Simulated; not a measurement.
# BGeH (singlet): one geometry, many settings at distance B2–H3 = 1.188 Å

Aim: run BGeH (singlet) at one geometry under a spread of methods and options, and see what each costs and gives.

The runs use an electronic-structure code, Gaussian basis; the settings change from run to run.

28 further runs of the same task are left out: 2 for a mislabelled method, 1 for a known fault of the program, 22 that didn't finish, 3 set aside as unsound or not needed.

## 1. The geometry

The geometry derives from a PBE0/def2-TZVP stationary point (not a proven minimum). One bond is set to the value named and the two fragments are kept rigid. No spin-orbit coupling is included. The filled d shell of Ge may be among the frozen orbitals whatever the setting's name suggests; the logs give the count.

3 atoms, charge 0, spin multiplicity 1.

Atoms are counted from 1 here; the program's logs count them from 0.

Bond lengths: Ge1–B2 1.963 Å, B2–H3 1.188 Å. Angles: Ge1–B2–H3 180.0°.

As a file:

```xyz
3

Ge    0.0000    0.0000    1.7045
B     0.0000    0.0000   -0.2583
H     0.0000    0.0000   -1.4462
```

## 2. HF/6-31G

Contents of in.yaml:

```yaml
crystal:
  periodic: [false, false, false]
  atoms:
    - {symbol: Ge, position_ang: [0.000000, 0.000000, 1.704490]}
    - {symbol: B, position_ang: [0.000000, 0.000000, -0.258320]}
    - {symbol: H, position_ang: [0.000000, 0.000000, -1.446169]}
basis:
  gaussian: {orbitals: 6-31G}
magnetization: {spin_polarized: true, initial_magnetization: 0}
hamiltonian: {xc: hf}
scf: {lower_state_search: off}
output: {orbitals: {seedname: orbitals}}
```

Run with:

```
$ dft run in.yaml --threads 1 --pin off --events-out ev --progress --plain --max-ram 2393MiB
```

Standard output:

```text
Functional definition: HF
  name "HF"
  cite "Fock, Z. Phys. 61, 126 (1930) doi:10.1007/BF01340294"
  parent pbe
  exchange = exact_x
  correlation = 0
these checks for a lower state are left out or cut short: stability, starts, cluster_reference, orbital_swaps, neighbouring_geometries, increment
408 factors; integrals over basis functions are off by at most 3.9e-4 eV
mean field evaluation 1: about -57147.6408 eV, gradient 6.1e0 eV
mean field evaluation 2: about -57147.6412 eV, gradient 6.1e0 eV
mean field evaluation 4: about -57148.1154 eV, gradient 8.0e-1 eV
mean field evaluation 8: about -57148.1250 eV, gradient 4.9e-2 eV
mean field -57148.12511630 eV, -2100.1548616334 hartree, gradient 9.3e-7 eV, S^2 0.000000; 0 other end points of the search recorded, 0 dependent functions left out
reference -57148.12511630 eV, -2100.1548616334 hartree; 19, 19 occupied and 21, 21 virtual orbitals, 408 factors
Total energy: -57148.12511630 eV, -2100.1548616334 hartree
Checks for a lower state left out: stability, starts, cluster_reference, orbital_swaps, neighbouring_geometries, increment
```

Run time: 0.33 s. Hardware: 1 thread of Arm Neoverse V2, shared host.

From the report: ⟨S²⟩ of the determinant 0.000 (pure singlet: 0.00).

## 3. HF/STO-3G

Contents of in.yaml:

```yaml
crystal:
  periodic: [false, false, false]
  atoms:
    - {symbol: Ge, position_ang: [0.000000, 0.000000, 1.704490]}
    - {symbol: B, position_ang: [0.000000, 0.000000, -0.258320]}
    - {symbol: H, position_ang: [0.000000, 0.000000, -1.446169]}
basis:
  gaussian: {orbitals: STO-3G}
magnetization: {spin_polarized: false}
hamiltonian: {xc: hf}
output: {forces: true, orbitals: {seedname: orbitals}}
```

Launched as before.

Standard output (excerpt; [...] marks lines left out):

```text
Functional definition: HF
  name "HF"
  cite "Fock, Z. Phys. 61, 126 (1930) doi:10.1007/BF01340294"
  parent pbe
[...]
247 factors; integrals over basis functions are off by at most 3.5e-5 eV
[...]
mean field -56504.23787383 eV, -2076.4924419154 hartree, gradient 1.8e-5 eV, S^2 0.000000; 0 other end points of the search recorded, 0 dependent functions left out
[...]
reference -56504.23787383 eV, -2076.4924419154 hartree; 19, 19 occupied and 5, 5 virtual orbitals, 247 factors
Total energy: -56504.23787383 eV, -2076.4924419154 hartree
Atom 0 at     0.000000     0.000000     1.704490 Å, force    -0.000000     0.000000    -4.806465 eV/Å
Atom 1 at     0.000000     0.000000    -0.258320 Å, force     0.000000    -0.000000     3.775220 eV/Å
Atom 2 at     0.000000     0.000000    -1.446169 Å, force     0.000000    -0.000000     1.031245 eV/Å
Dipole moment:     0.000000     0.000000    -0.179151 e Å
```

Wall time 0.15 s (1 thread of Arm Neoverse V2, shared host).

## 4. CCSD/cc-pVTZ

in.yaml: that of step 3 with these lines changed.

```diff
@@ -7,5 +7,6 @@
 basis:
-  gaussian: {orbitals: STO-3G}
+  gaussian: {orbitals: cc-pVTZ, fitting: {mean_field: def2-universal-jkfit}}
 magnetization: {spin_polarized: false}
-hamiltonian: {xc: hf}
-output: {forces: true, orbitals: {seedname: orbitals}}
+hamiltonian: {xc: {name: PBE}}
+correlation: {method: ccsd, electrons: valence}
+scf: {lower_state_search: full}
```

Same command.

Standard output (excerpt; [...] marks lines left out):

```text
Functional definition: PBE
  name "PBE"
  cite "Perdew, Burke & Ernzerhof, Phys. Rev. Lett. 77, 3865 (1996) doi:10.1103/PhysRevLett.77.3865"
  parent pbe
[...]
359 factors; integrals over basis functions are off by at most 9.3e-1 eV
[...]
mean field -57198.28914074 eV, -2101.9983555292 hartree, gradient 9.7e-7 eV, S^2 0.000000; 7 other end points of the search recorded, 0 dependent functions left out; unrestricted orbitals would lower it
unrestricted determinant -57159.75324370 eV, -2100.5821874337 hartree, S^2 1.0162
10 core orbitals not correlated: weight in the atoms' cores, before any rotation towards them, 1.000 or more for the frozen orbitals, at most 0.000 for the correlated occupied ones
reference -57158.12096863 eV, -2100.5222024311 hartree; 9, 9 occupied and 68, 68 virtual orbitals, 359 factors
second order -7.21827154 eV of doubles, -0.58753632 eV of singles
cycle   1  -7.56985968 eV  change    2.1e-1 eV  update   9.0e-2
[...]
cycle  12  -7.99446975 eV  change    5.0e-6 eV  update   9.2e-6
Total energy: -57166.11543837 eV, -2100.8159937755 hartree
```

Run time: 6 s. Hardware: 1 thread of Arm Neoverse V2, shared host.

From the report: correlation -7.9945 eV; T1 0.014; largest double amplitude 0.14. The orbitals are Kohn-Sham ones, so correlation energy and T1 don't compare with those on Hartree-Fock orbitals.

## 5. CCSD(T) on RHF/cc-pVTZ

Contents of in.yaml:

```yaml
crystal:
  periodic: [false, false, false]
  atoms:
    - {symbol: Ge, position_ang: [0.000000, 0.000000, 1.704490]}
    - {symbol: B, position_ang: [0.000000, 0.000000, -0.258320]}
    - {symbol: H, position_ang: [0.000000, 0.000000, -1.446169]}
basis:
  gaussian: {orbitals: cc-pVTZ}
magnetization: {spin_polarized: false}
correlation: {method: ccsd_t, electrons: outside_noble_gas, diis_vectors: 1}
accuracy: high
scf: {lower_state_search: off}
```

The command is unchanged.

Standard output (excerpt; [...] marks lines left out):

```text
Functional definition: HF
  name "HF"
  cite "Fock, Z. Phys. 61, 126 (1930) doi:10.1007/BF01340294"
  parent pbe
[...]
1198 factors; integrals over basis functions are off by at most 4.6e-9 eV
[...]
mean field -57158.85818981 eV, -2100.5492948097 hartree, gradient 1.7e-8 eV, S^2 0.000000; 0 other end points of the search recorded, 0 dependent functions left out
15 core orbitals not correlated: weight in the atoms' cores, before any rotation towards them, 1.000 or more for the frozen orbitals, at most 0.000 for the correlated occupied ones
reference -57158.85818981 eV, -2100.5492948097 hartree; 4, 4 occupied and 68, 68 virtual orbitals, 1198 factors
second order -4.55515505 eV of doubles, -0.00000000 eV of singles
cycle   1  -5.09762230 eV  change   -5.4e-1 eV  update   8.0e-2
[...]
cycle  51  -5.41961580 eV  change   1.5e-10 eV  update  9.8e-10
perturbative correction -0.27375058 eV, -0.0100601484 hartree
Total energy: -57164.55155619 eV, -2100.7585221652 hartree
Checks for a lower state left out: stability, starts, cluster_reference, orbital_swaps, neighbouring_geometries, increment
```

Wall time 4 s (1 thread of Arm Neoverse V2, shared host); peak memory 0.29 GiB.

From the report: correlation -5.6934 eV; T1 0.019; largest double amplitude 0.15.

## 6. BCCD on RHF/def2-mTZVP

Contents of in.yaml:

```yaml
crystal:
  periodic: [false, false, false]
  atoms:
    - {symbol: Ge, position_ang: [0.000000, 0.000000, 1.704490]}
    - {symbol: B, position_ang: [0.000000, 0.000000, -0.258320]}
    - {symbol: H, position_ang: [0.000000, 0.000000, -1.446169]}
basis:
  gaussian: {orbitals: def2-mTZVP}
magnetization: {spin_polarized: false}
hamiltonian: {pseudopotentials: {relativity: none}}
correlation: {method: bccd, electrons: valence}
output: {forces: true}
```

Same command.

Standard output (excerpt; [...] marks lines left out):

```text
Functional definition: HF
  name "HF"
  cite "Fock, Z. Phys. 61, 126 (1930) doi:10.1007/BF01340294"
  parent pbe
[...]
548 factors; integrals over basis functions are off by at most 1.0e-3 eV
[...]
mean field -57157.63037530 eV, -2100.5041734589 hartree, gradient 3.2e-6 eV, S^2 0.000000; 2 other end points of the search recorded, 0 dependent functions left out; unrestricted orbitals would lower it
[...]
10 core orbitals not correlated: weight in the atoms' cores, before any rotation towards them, 1.000 or more for the frozen orbitals, at most 0.000 for the correlated occupied ones
reference -57157.63037530 eV, -2100.5041734589 hartree; 9, 9 occupied and 39, 39 virtual orbitals, 548 factors
second order -6.90662807 eV of doubles, -0.00000000 eV of singles
cycle   1  -7.09063673 eV  change   -1.8e-1 eV  update   9.0e-2
[...]
cycle  15  -7.50507170 eV  change    4.5e-7 eV  update   1.1e-6
[...]
Total energy: -57165.13544700 eV, -2100.7799797568 hartree
Atom 0 at     0.000000     0.000000     1.704490 Å, force    -0.000000     0.000000     0.094812 eV/Å
Atom 1 at     0.000000     0.000000    -0.258320 Å, force     0.000000    -0.000000    -0.228050 eV/Å
Atom 2 at     0.000000     0.000000    -1.446169 Å, force     0.000000     0.000000     0.133237 eV/Å
Dipole moment:     0.000000    -0.000000    -0.122676 e Å
```

Run time: 4.1 s. Hardware: 1 thread of Arm Neoverse V2, shared host.

From the report: correlation -7.5051 eV; largest double amplitude 0.16.

## 7. CCSD(T)/def2-mTZVP

in.yaml: that of step 6 with these lines changed.

```diff
@@ -9,4 +9,4 @@
 magnetization: {spin_polarized: false}
-hamiltonian: {pseudopotentials: {relativity: none}}
-correlation: {method: bccd, electrons: valence}
-output: {forces: true}
+hamiltonian: {xc: {name: B3LYP}}
+correlation: {method: ccsd_t, electrons: outside_noble_gas}
+scf: {lower_state_search: light}
```

Same command.

Standard output (excerpt; [...] marks lines left out):

```text
Functional definition: B3LYP
  name "B3LYP"
  cite "Stephens, Devlin, Chabalowski & Frisch, J. Phys. Chem. 98, 11623 (1994) doi:10.1021/j100096a001"
  cite "Becke, Phys. Rev. A 38, 3098 (1988) doi:10.1103/PhysRevA.38.3098"
  cite "Lee, Yang & Parr, Phys. Rev. B 37, 785 (1988) doi:10.1103/PhysRevB.37.785"
  cite "Vosko, Wilk & Nusair, Can. J. Phys. 58, 1200 (1980) doi:10.1139/p80-159"
[...]
548 factors; integrals over basis functions are off by at most 1.0e-3 eV
[...]
mean field -57208.42478976 eV, -2102.3708337606 hartree, gradient 3.6e-6 eV, S^2 0.000000; 2 other end points of the search recorded, 0 dependent functions left out; unrestricted orbitals would lower it
[...]
unrestricted determinant -57158.44613488 eV, -2100.5341520706 hartree, S^2 1.0069
15 core orbitals not correlated: weight in the atoms' cores, before any rotation towards them, 0.999 or more for the frozen orbitals, at most 0.000 for the correlated occupied ones
reference -57157.09687195 eV, -2100.4845675726 hartree; 4, 4 occupied and 39, 39 virtual orbitals, 548 factors
second order -3.86530728 eV of doubles, -0.22352842 eV of singles
cycle   1  -4.43410572 eV  change   -3.5e-1 eV  update   7.8e-2
[...]
cycle  14  -4.72972211 eV  change    7.1e-7 eV  update   1.6e-6
perturbative correction -0.21922629 eV, -0.0080564177 hartree
Total energy: -57162.04582036 eV, -2100.6664380720 hartree
```

It took 2.4 s on 1 thread of Arm Neoverse V2, shared host.

From the report: correlation -4.9489 eV; T1 0.013; largest double amplitude 0.16. The orbitals are Kohn-Sham ones, so correlation energy and T1 don't compare with those on Hartree-Fock orbitals.

## 8. All runs side by side

```tsv
level	correlated	functions	energy (eV)	time
HF/6-31G		40	-57148.1251	0.33 s
HF/STO-3G		24	-56504.2379	0.15 s
CCSD/cc-pVTZ (on PBE orbitals)	valence	87	-57166.1154	6 s
CCSD(T) on RHF/cc-pVTZ	outside noble gas	87	-57164.5516	4 s
BCCD on RHF/def2-mTZVP	valence	58	-57165.1354	4.1 s
CCSD(T)/def2-mTZVP (on B3LYP orbitals)	outside noble gas	58	-57162.0458	2.4 s
```

## 9. What came out

| quantity | value |
| --- | --- |
| runs | 6 |
| quickest | HF/STO-3G, 0.15 s |
| slowest | CCSD/cc-pVTZ (on PBE orbitals), 6 s |

What this shows: Total energies in different bases, with other cores or another treatment of relativity can't be set against each other. CCSD/cc-pVTZ (on PBE orbitals) took 40 times as long as HF/STO-3G; the jobs differ in more than the method.
